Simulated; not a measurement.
# C48H34: a spread of methods and bases, part 2 of 2

Gaussian basis; the settings change from run to run. The steps go on from the part before.

### Step 4. SPW92/def2-SVP

Options: density fitting with def2-universal-jkfit.

Input file in.yaml:

```yaml
crystal:
  periodic: [false, false, false]
  atoms:
    - {symbol: C, position_ang: [16.620228, -0.117089, 0.072889]}
    - {symbol: C, position_ang: [15.913754, -0.230950, -1.135330]}
    - {symbol: C, position_ang: [14.512693, -0.220656, -1.137964]}
    - {symbol: C, position_ang: [13.782864, -0.097651, 0.067176]}
    - {symbol: C, position_ang: [12.300139, -0.087443, 0.064132]}
    - {symbol: C, position_ang: [11.559938, -0.671903, 1.117082]}
    - {symbol: C, position_ang: [10.162316, -0.664106, 1.113389]}
    - {symbol: C, position_ang: [9.434400, -0.067914, 0.057983]}
    - {symbol: C, position_ang: [7.953444, -0.058025, 0.054415]}
    - {symbol: C, position_ang: [7.210462, -1.130326, 0.599678]}
    - {symbol: C, position_ang: [5.813060, -1.122316, 0.593514]}
    - {symbol: C, position_ang: [5.087290, -0.039578, 0.045661]}
    - {symbol: C, position_ang: [3.606422, -0.030399, 0.039811]}
    - {symbol: C, position_ang: [2.878882, 1.173841, 0.179168]}
    - {symbol: C, position_ang: [1.481508, 1.182412, 0.174165]}
    - {symbol: C, position_ang: [0.740404, -0.012318, 0.024975]}
    - {symbol: C, position_ang: [-0.740398, -0.002597, 0.015417]}
    - {symbol: C, position_ang: [-1.473929, 0.918548, 0.797906]}
    - {symbol: C, position_ang: [-2.871287, 0.927226, 0.788981]}
    - {symbol: C, position_ang: [-3.606312, 0.018120, -0.006008]}
    - {symbol: C, position_ang: [-5.086917, 0.029844, -0.018327]}
    - {symbol: C, position_ang: [-5.814250, -0.294281, -1.186783]}
    - {symbol: C, position_ang: [-7.211481, -0.281501, -1.199078]}
    - {symbol: C, position_ang: [-7.953719, 0.054230, -0.043298]}
    - {symbol: C, position_ang: [-9.434409, 0.067556, -0.056613]}
    - {symbol: C, position_ang: [-10.168315, 0.971505, 0.745962]}
    - {symbol: C, position_ang: [-11.565777, 0.984270, 0.733113]}
    - {symbol: C, position_ang: [-12.300567, 0.094448, -0.083639]}
    - {symbol: C, position_ang: [-13.783137, 0.108707, -0.098023]}
    - {symbol: C, position_ang: [-14.519771, 0.398050, 1.074166]}
    - {symbol: C, position_ang: [-15.920729, 0.411568, 1.060710]}
    - {symbol: C, position_ang: [-16.619808, 0.136271, -0.125752]}
    - {symbol: C, position_ang: [-15.903174, -0.152796, -1.298379]}
    - {symbol: C, position_ang: [-14.502224, -0.166501, -1.284437]}
    - {symbol: C, position_ang: [-11.567351, -0.809355, -0.886326]}
    - {symbol: C, position_ang: [-10.169909, -0.822813, -0.872809]}
    - {symbol: C, position_ang: [-7.226116, 0.377144, 1.125381]}
    - {symbol: C, position_ang: [-5.828839, 0.366158, 1.137438]}
    - {symbol: C, position_ang: [-2.872705, -0.902077, -0.789451]}
    - {symbol: C, position_ang: [-1.475408, -0.913599, -0.777488]}
    - {symbol: C, position_ang: [1.467872, -1.216407, -0.115816]}
    - {symbol: C, position_ang: [2.865224, -1.225475, -0.106353]}
    - {symbol: C, position_ang: [5.830297, 1.033923, -0.497258]}
    - {symbol: C, position_ang: [7.227673, 1.023955, -0.494876]}
    - {symbol: C, position_ang: [10.174938, 0.518335, -0.994221]}
    - {symbol: C, position_ang: [11.572518, 0.507102, -0.991923]}
    - {symbol: C, position_ang: [14.509425, 0.015256, 1.275291]}
    - {symbol: C, position_ang: [15.910476, 0.006239, 1.278282]}
    - {symbol: H, position_ang: [17.720786, -0.124701, 0.075156]}
    - {symbol: H, position_ang: [16.459142, -0.337436, -2.085927]}
    - {symbol: H, position_ang: [13.970417, -0.338414, -2.088583]}
    - {symbol: H, position_ang: [12.092805, -1.159145, 1.947764]}
    - {symbol: H, position_ang: [9.619905, -1.114386, 1.958543]}
    - {symbol: H, position_ang: [7.741083, -1.997862, 1.020304]}
    - {symbol: H, position_ang: [5.268845, -1.967567, 1.041233]}
    - {symbol: H, position_ang: [3.421591, 2.121700, 0.313071]}
    - {symbol: H, position_ang: [0.949501, 2.141020, 0.268753]}
    - {symbol: H, position_ang: [-0.936009, 1.630880, 1.441419]}
    - {symbol: H, position_ang: [-3.407935, 1.669657, 1.398675]}
    - {symbol: H, position_ang: [-5.271170, -0.523640, -2.116003]}
    - {symbol: H, position_ang: [-7.741564, -0.500695, -2.138162]}
    - {symbol: H, position_ang: [-9.630682, 1.705634, 1.365054]}
    - {symbol: H, position_ang: [-12.102265, 1.727220, 1.342740]}
    - {symbol: H, position_ang: [-13.983266, 0.587822, 2.016425]}
    - {symbol: H, position_ang: [-16.472268, 0.630310, 1.988356]}
    - {symbol: H, position_ang: [-17.720297, 0.146994, -0.136510]}
    - {symbol: H, position_ang: [-16.440625, -0.360916, -2.236687]}
    - {symbol: H, position_ang: [-13.951206, -0.366791, -2.216080]}
    - {symbol: H, position_ang: [-12.106112, -1.542197, -1.506101]}
    - {symbol: H, position_ang: [-9.634593, -1.566983, -1.481829]}
    - {symbol: H, position_ang: [-7.768701, 0.605585, 2.055074]}
    - {symbol: H, position_ang: [-5.298187, 0.586545, 2.075967]}
    - {symbol: H, position_ang: [-3.410846, -1.636682, -1.407253]}
    - {symbol: H, position_ang: [-0.938300, -1.633603, -1.413090]}
    - {symbol: H, position_ang: [0.924817, -2.168222, -0.216104]}
    - {symbol: H, position_ang: [3.397300, -2.180095, -0.234806]}
    - {symbol: H, position_ang: [5.299757, 1.886023, -0.948389]}
    - {symbol: H, position_ang: [7.771964, 1.884558, -0.912270]}
    - {symbol: H, position_ang: [9.642363, 0.975866, -1.841725]}
    - {symbol: H, position_ang: [12.115530, 0.987011, -1.820301]}
    - {symbol: H, position_ang: [13.964976, 0.140529, 2.223707]}
    - {symbol: H, position_ang: [16.453508, 0.105341, 2.231026]}
basis:
  gaussian: {orbitals: def2-SVP, fitting: {mean_field: def2-universal-jkfit}}
hamiltonian: {xc: {name: SPW92}}
scf: {omitted_lower_state_checks: [starts]}
output: {forces: true}
```

Started as:

```
$ dft run in.yaml --threads 4 --pin off --events-out ev --progress --plain --max-ram 66560MiB --backend cuda --devices 0, --max-vram 37GiB
```

What it wrote:

```text
Functional definition: SPW92
  name "SPW92"
  cite "Dirac, Proc. Camb. Phil. Soc. 26, 376 (1930) doi:10.1017/S0305004100016108"
  cite "Slater, Phys. Rev. 81, 385 (1951) doi:10.1103/PhysRev.81.385"
  cite "Perdew & Wang, Phys. Rev. B 45, 13244 (1992) doi:10.1103/PhysRevB.45.13244"
  exchange = slater_x
  correlation = pw_c
these checks for a lower state are left out or cut short: starts
4212 factors; integrals over basis functions are off by at most 2.2e-1 eV
mean field evaluation 1: about -49767.5431 eV, gradient 1.5e2 eV
mean field evaluation 2: about -49728.9845 eV, gradient 2.0e2 eV
mean field evaluation 4: about -49834.8272 eV, gradient 6.7e0 eV
mean field evaluation 8: about -49834.9490 eV, gradient 4.5e-1 eV
mean field evaluation 16: about -49834.9041 eV, gradient 5.6e-4 eV
mean field -49834.90413527 eV, -1831.3989476600 hartree, gradient 4.8e-5 eV, S^2 0.000000; 0 other end points of the search recorded, 0 dependent functions left out
the calculation of the forces begins
reference -49834.90424538 eV, -1831.3989517063 hartree; 161, 161 occupied and 681, 681 virtual orbitals, 4212 factors
Total energy: -49834.90424538 eV, -1831.3989517063 hartree
Atom 0 at    16.620228    -0.117089     0.072889 Å, force    -0.584856     0.002535    -0.000479 eV/Å
Atom 1 at    15.913754    -0.230950    -1.135330 Å, force    -0.274742     0.057685     0.498735 eV/Å
Atom 2 at    14.512693    -0.220656    -1.137964 Å, force     0.239851     0.073403     0.513308 eV/Å
Atom 3 at    13.782864    -0.097651     0.067176 Å, force     0.049906    -0.000687     0.000654 eV/Å
Atom 4 at    12.300139    -0.087443     0.064132 Å, force    -0.039007     0.000368    -0.000104 eV/Å
Atom 5 at    11.559938    -0.671903     1.117082 Å, force    -0.234124     0.271356    -0.436146 eV/Å
Atom 6 at    10.162316    -0.664106     1.113389 Å, force     0.238023     0.230504    -0.461875 eV/Å
Atom 7 at     9.434400    -0.067914     0.057983 Å, force     0.039376    -0.000286    -0.000061 eV/Å
Atom 8 at     7.953444    -0.058025     0.054415 Å, force    -0.034909     0.000164    -0.000264 eV/Å
Atom 9 at     7.210462    -1.130326     0.599678 Å, force    -0.235093     0.469566    -0.212202 eV/Å
Atom 10 at     5.813060    -1.122316     0.593514 Å, force     0.242197     0.446127    -0.252398 eV/Å
Atom 11 at     5.087290    -0.039578     0.045661 Å, force     0.033722    -0.000210    -0.000157 eV/Å
Atom 12 at     3.606422    -0.030399     0.039811 Å, force    -0.029330     0.000145    -0.000600 eV/Å
Atom 13 at     2.878882     1.173841     0.179168 Å, force    -0.244761    -0.502394    -0.085087 eV/Å
Atom 14 at     1.481508     1.182412     0.174165 Å, force     0.238725    -0.511680    -0.036541 eV/Å
Atom 15 at     0.740404    -0.012318     0.024975 Å, force     0.029743    -0.000090    -0.000241 eV/Å
Atom 16 at    -0.740398    -0.002597     0.015417 Å, force    -0.029765     0.000439    -0.000418 eV/Å
Atom 17 at    -1.473929     0.918548     0.797906 Å, force    -0.242052    -0.369278    -0.352643 eV/Å
Atom 18 at    -2.871287     0.927226     0.788981 Å, force     0.241894    -0.402385    -0.312525 eV/Å
Atom 19 at    -3.606312     0.018120    -0.006008 Å, force     0.031020     0.000050     0.000046 eV/Å
Atom 20 at    -5.086917     0.029844    -0.018327 Å, force    -0.034160     0.000415    -0.000442 eV/Å
Atom 21 at    -5.814250    -0.294281    -1.186783 Å, force    -0.242555     0.114193     0.496392 eV/Å
Atom 22 at    -7.211481    -0.281501    -1.199078 Å, force     0.236468     0.109257     0.501699 eV/Å
Atom 23 at    -7.953719     0.054230    -0.043298 Å, force     0.035014    -0.000153     0.000265 eV/Å
Atom 24 at    -9.434409     0.067556    -0.056613 Å, force    -0.043191     0.000397    -0.000675 eV/Å
Atom 25 at   -10.168315     0.971505     0.745962 Å, force    -0.234341    -0.400703    -0.327254 eV/Å
Atom 26 at   -11.565777     0.984270     0.733113 Å, force     0.234664    -0.403913    -0.322814 eV/Å
Atom 27 at   -12.300567     0.094448    -0.083639 Å, force     0.038593    -0.000220     0.000370 eV/Å
Atom 28 at   -13.783137     0.108707    -0.098023 Å, force    -0.047775     0.000482    -0.000595 eV/Å
Atom 29 at   -14.519771     0.398050     1.074166 Å, force    -0.235512    -0.093659    -0.518959 eV/Å
Atom 30 at   -15.920729     0.411568     1.060710 Å, force     0.275442    -0.117245    -0.488161 eV/Å
Atom 31 at   -16.619808     0.136271    -0.125752 Å, force     0.585875    -0.005672     0.005849 eV/Å
Atom 32 at   -15.903174    -0.152796    -1.298379 Å, force     0.268122     0.111970     0.493355 eV/Å
Atom 33 at   -14.502224    -0.166501    -1.284437 Å, force    -0.243645     0.098265     0.514354 eV/Å
Atom 34 at   -11.567351    -0.809355    -0.886326 Å, force     0.236313     0.399615     0.327212 eV/Å
Atom 35 at   -10.169909    -0.822813    -0.872809 Å, force    -0.232945     0.405206     0.322756 eV/Å
Atom 36 at    -7.226116     0.377144     1.125381 Å, force     0.243201    -0.113216    -0.497697 eV/Å
Atom 37 at    -5.828839     0.366158     1.137438 Å, force    -0.236056    -0.109967    -0.500727 eV/Å
Atom 38 at    -2.872705    -0.902077    -0.789451 Å, force     0.243032     0.398945     0.315776 eV/Å
Atom 39 at    -1.475408    -0.913599    -0.777488 Å, force    -0.241950     0.373007     0.348626 eV/Å
Atom 40 at     1.467872    -1.216407    -0.115816 Å, force     0.244753     0.508336     0.038635 eV/Å
Atom 41 at     2.865224    -1.225475    -0.106353 Å, force    -0.239052     0.505716     0.082298 eV/Å
Atom 42 at     5.830297     1.033923    -0.497258 Å, force     0.234679    -0.449360     0.253613 eV/Å
Atom 43 at     7.227673     1.023955    -0.494876 Å, force    -0.242506    -0.466411     0.210402 eV/Å
Atom 44 at    10.174938     0.518335    -0.994221 Å, force     0.232683    -0.233774     0.462849 eV/Å
Atom 45 at    11.572518     0.507102    -0.991923 Å, force    -0.239769    -0.268129     0.435114 eV/Å
Atom 46 at    14.509425     0.015256     1.275291 Å, force     0.240303    -0.076740    -0.512954 eV/Å
Atom 47 at    15.910476     0.006239     1.278282 Å, force    -0.272148    -0.051949    -0.500259 eV/Å
Atom 48 at    17.720786    -0.124701     0.075156 Å, force     0.088376    -0.000350     0.000074 eV/Å
Atom 49 at    16.459142    -0.337436    -2.085927 Å, force     0.041293    -0.008952    -0.068469 eV/Å
Atom 50 at    13.970417    -0.338414    -2.088583 Å, force    -0.092566    -0.001935    -0.088249 eV/Å
Atom 51 at    12.092805    -1.159145     1.947764 Å, force     0.092504    -0.038551     0.082310 eV/Å
Atom 52 at     9.619905    -1.114386     1.958543 Å, force    -0.092218    -0.051036     0.077083 eV/Å
Atom 53 at     7.741083    -1.997862     1.020304 Å, force     0.092104    -0.081334     0.048905 eV/Å
Atom 54 at     5.268845    -1.967567     1.041233 Å, force    -0.093193    -0.087079     0.036569 eV/Å
Atom 55 at     3.421591     2.121700     0.313071 Å, force     0.094116     0.096548     0.005270 eV/Å
Atom 56 at     0.949501     2.141020     0.268753 Å, force    -0.092698     0.096566     0.018020 eV/Å
Atom 57 at    -0.936009     1.630880     1.441419 Å, force     0.093639     0.077712     0.059010 eV/Å
Atom 58 at    -3.407935     1.669657     1.398675 Å, force    -0.094310     0.069643     0.067248 eV/Å
Atom 59 at    -5.271170    -0.523640    -2.116003 Å, force     0.093434    -0.031064    -0.089633 eV/Å
Atom 60 at    -7.741564    -0.500695    -2.138162 Å, force    -0.094021    -0.029257    -0.090907 eV/Å
Atom 61 at    -9.630682     1.705634     1.365054 Å, force     0.092400     0.063256     0.064449 eV/Å
Atom 62 at   -12.102265     1.727220     1.342740 Å, force    -0.091748     0.063577     0.061734 eV/Å
Atom 63 at   -13.983266     0.587822     2.016425 Å, force     0.090895     0.024881     0.083841 eV/Å
Atom 64 at   -16.472268     0.630310     1.988356 Å, force    -0.040318     0.015000     0.065122 eV/Å
Atom 65 at   -17.720297     0.146994    -0.136510 Å, force    -0.088409     0.000841    -0.000822 eV/Å
Atom 66 at   -16.440625    -0.360916    -2.236687 Å, force    -0.039174    -0.014223    -0.065626 eV/Å
Atom 67 at   -13.951206    -0.366791    -2.216080 Å, force     0.092120    -0.026652    -0.082098 eV/Å
Atom 68 at   -12.106112    -1.542197    -1.506101 Å, force    -0.091661    -0.061804    -0.063473 eV/Å
Atom 69 at    -9.634593    -1.566983    -1.481829 Å, force     0.092602    -0.065009    -0.062802 eV/Å
Atom 70 at    -7.768701     0.605585     2.055074 Å, force    -0.095000     0.030921     0.089375 eV/Å
Atom 71 at    -5.298187     0.586545     2.075967 Å, force     0.092353     0.029537     0.091240 eV/Å
Atom 72 at    -3.410846    -1.636682    -1.407253 Å, force    -0.094285    -0.068165    -0.068722 eV/Å
Atom 73 at    -0.938300    -1.633603    -1.413090 Å, force     0.093480    -0.078961    -0.057658 eV/Å
Atom 74 at     0.924817    -2.168222    -0.216104 Å, force    -0.093641    -0.095229    -0.019136 eV/Å
Atom 75 at     3.397300    -2.180095    -0.234806 Å, force     0.092859    -0.097713    -0.004451 eV/Å
Atom 76 at     5.299757     1.886023    -0.948389 Å, force    -0.091881     0.088233    -0.037196 eV/Å
Atom 77 at     7.771964     1.884558    -0.912270 Å, force     0.093404     0.079978    -0.048323 eV/Å
Atom 78 at     9.642363     0.975866    -1.841725 Å, force    -0.091288     0.052323    -0.077545 eV/Å
Atom 79 at    12.115530     0.987011    -1.820301 Å, force     0.093420     0.037204    -0.081874 eV/Å
Atom 80 at    13.964976     0.140529     2.223707 Å, force    -0.092792     0.002982     0.087903 eV/Å
Atom 81 at    16.453508     0.105341     2.231026 Å, force     0.040852     0.008086     0.068797 eV/Å
Dipole moment:     0.003107     0.000538    -0.001379 e Å
Checks for a lower state left out: starts
```

Run time: 17 s. Hardware: 1 × H100 (card shared with other runs) with 4 threads of AMD EPYC 7R13, shared host; peak host memory 1.3 GiB.

Largest force 0.586 eV/Å, dipole 0.02 D.

### Step 5. All runs side by side

```csv
level,charge,multiplicity,geometry,functions,energy (eV),time
BLYP/6-31G*,-1,2,relaxed,788,-50316.017,25 s
revPBE0/6-31G*,1,2,shaken,788,-50307.165,49 s
SPW92/def2-SVP,0,1,relaxed,842,-49834.904,17 s
```

### Step 6. Outcome

This closing draws on all 2 parts.

| quantity | value |
| --- | --- |
| runs | 3 |
| quickest | SPW92/def2-SVP, 17 s |
| slowest | revPBE0/6-31G*, 49 s |

**Reading.** The runs differ in state or geometry as well as level, so their energies can't be set against each other. Run time spans a factor of 3, from SPW92/def2-SVP to revPBE0/6-31G*. The jobs differ in tasks and options as well as level. At the PBE-D4/def2-SVP geometry and in the same state, runs without warnings or point charges leave forces up to 0.59 eV/Å (SPW92/def2-SVP).
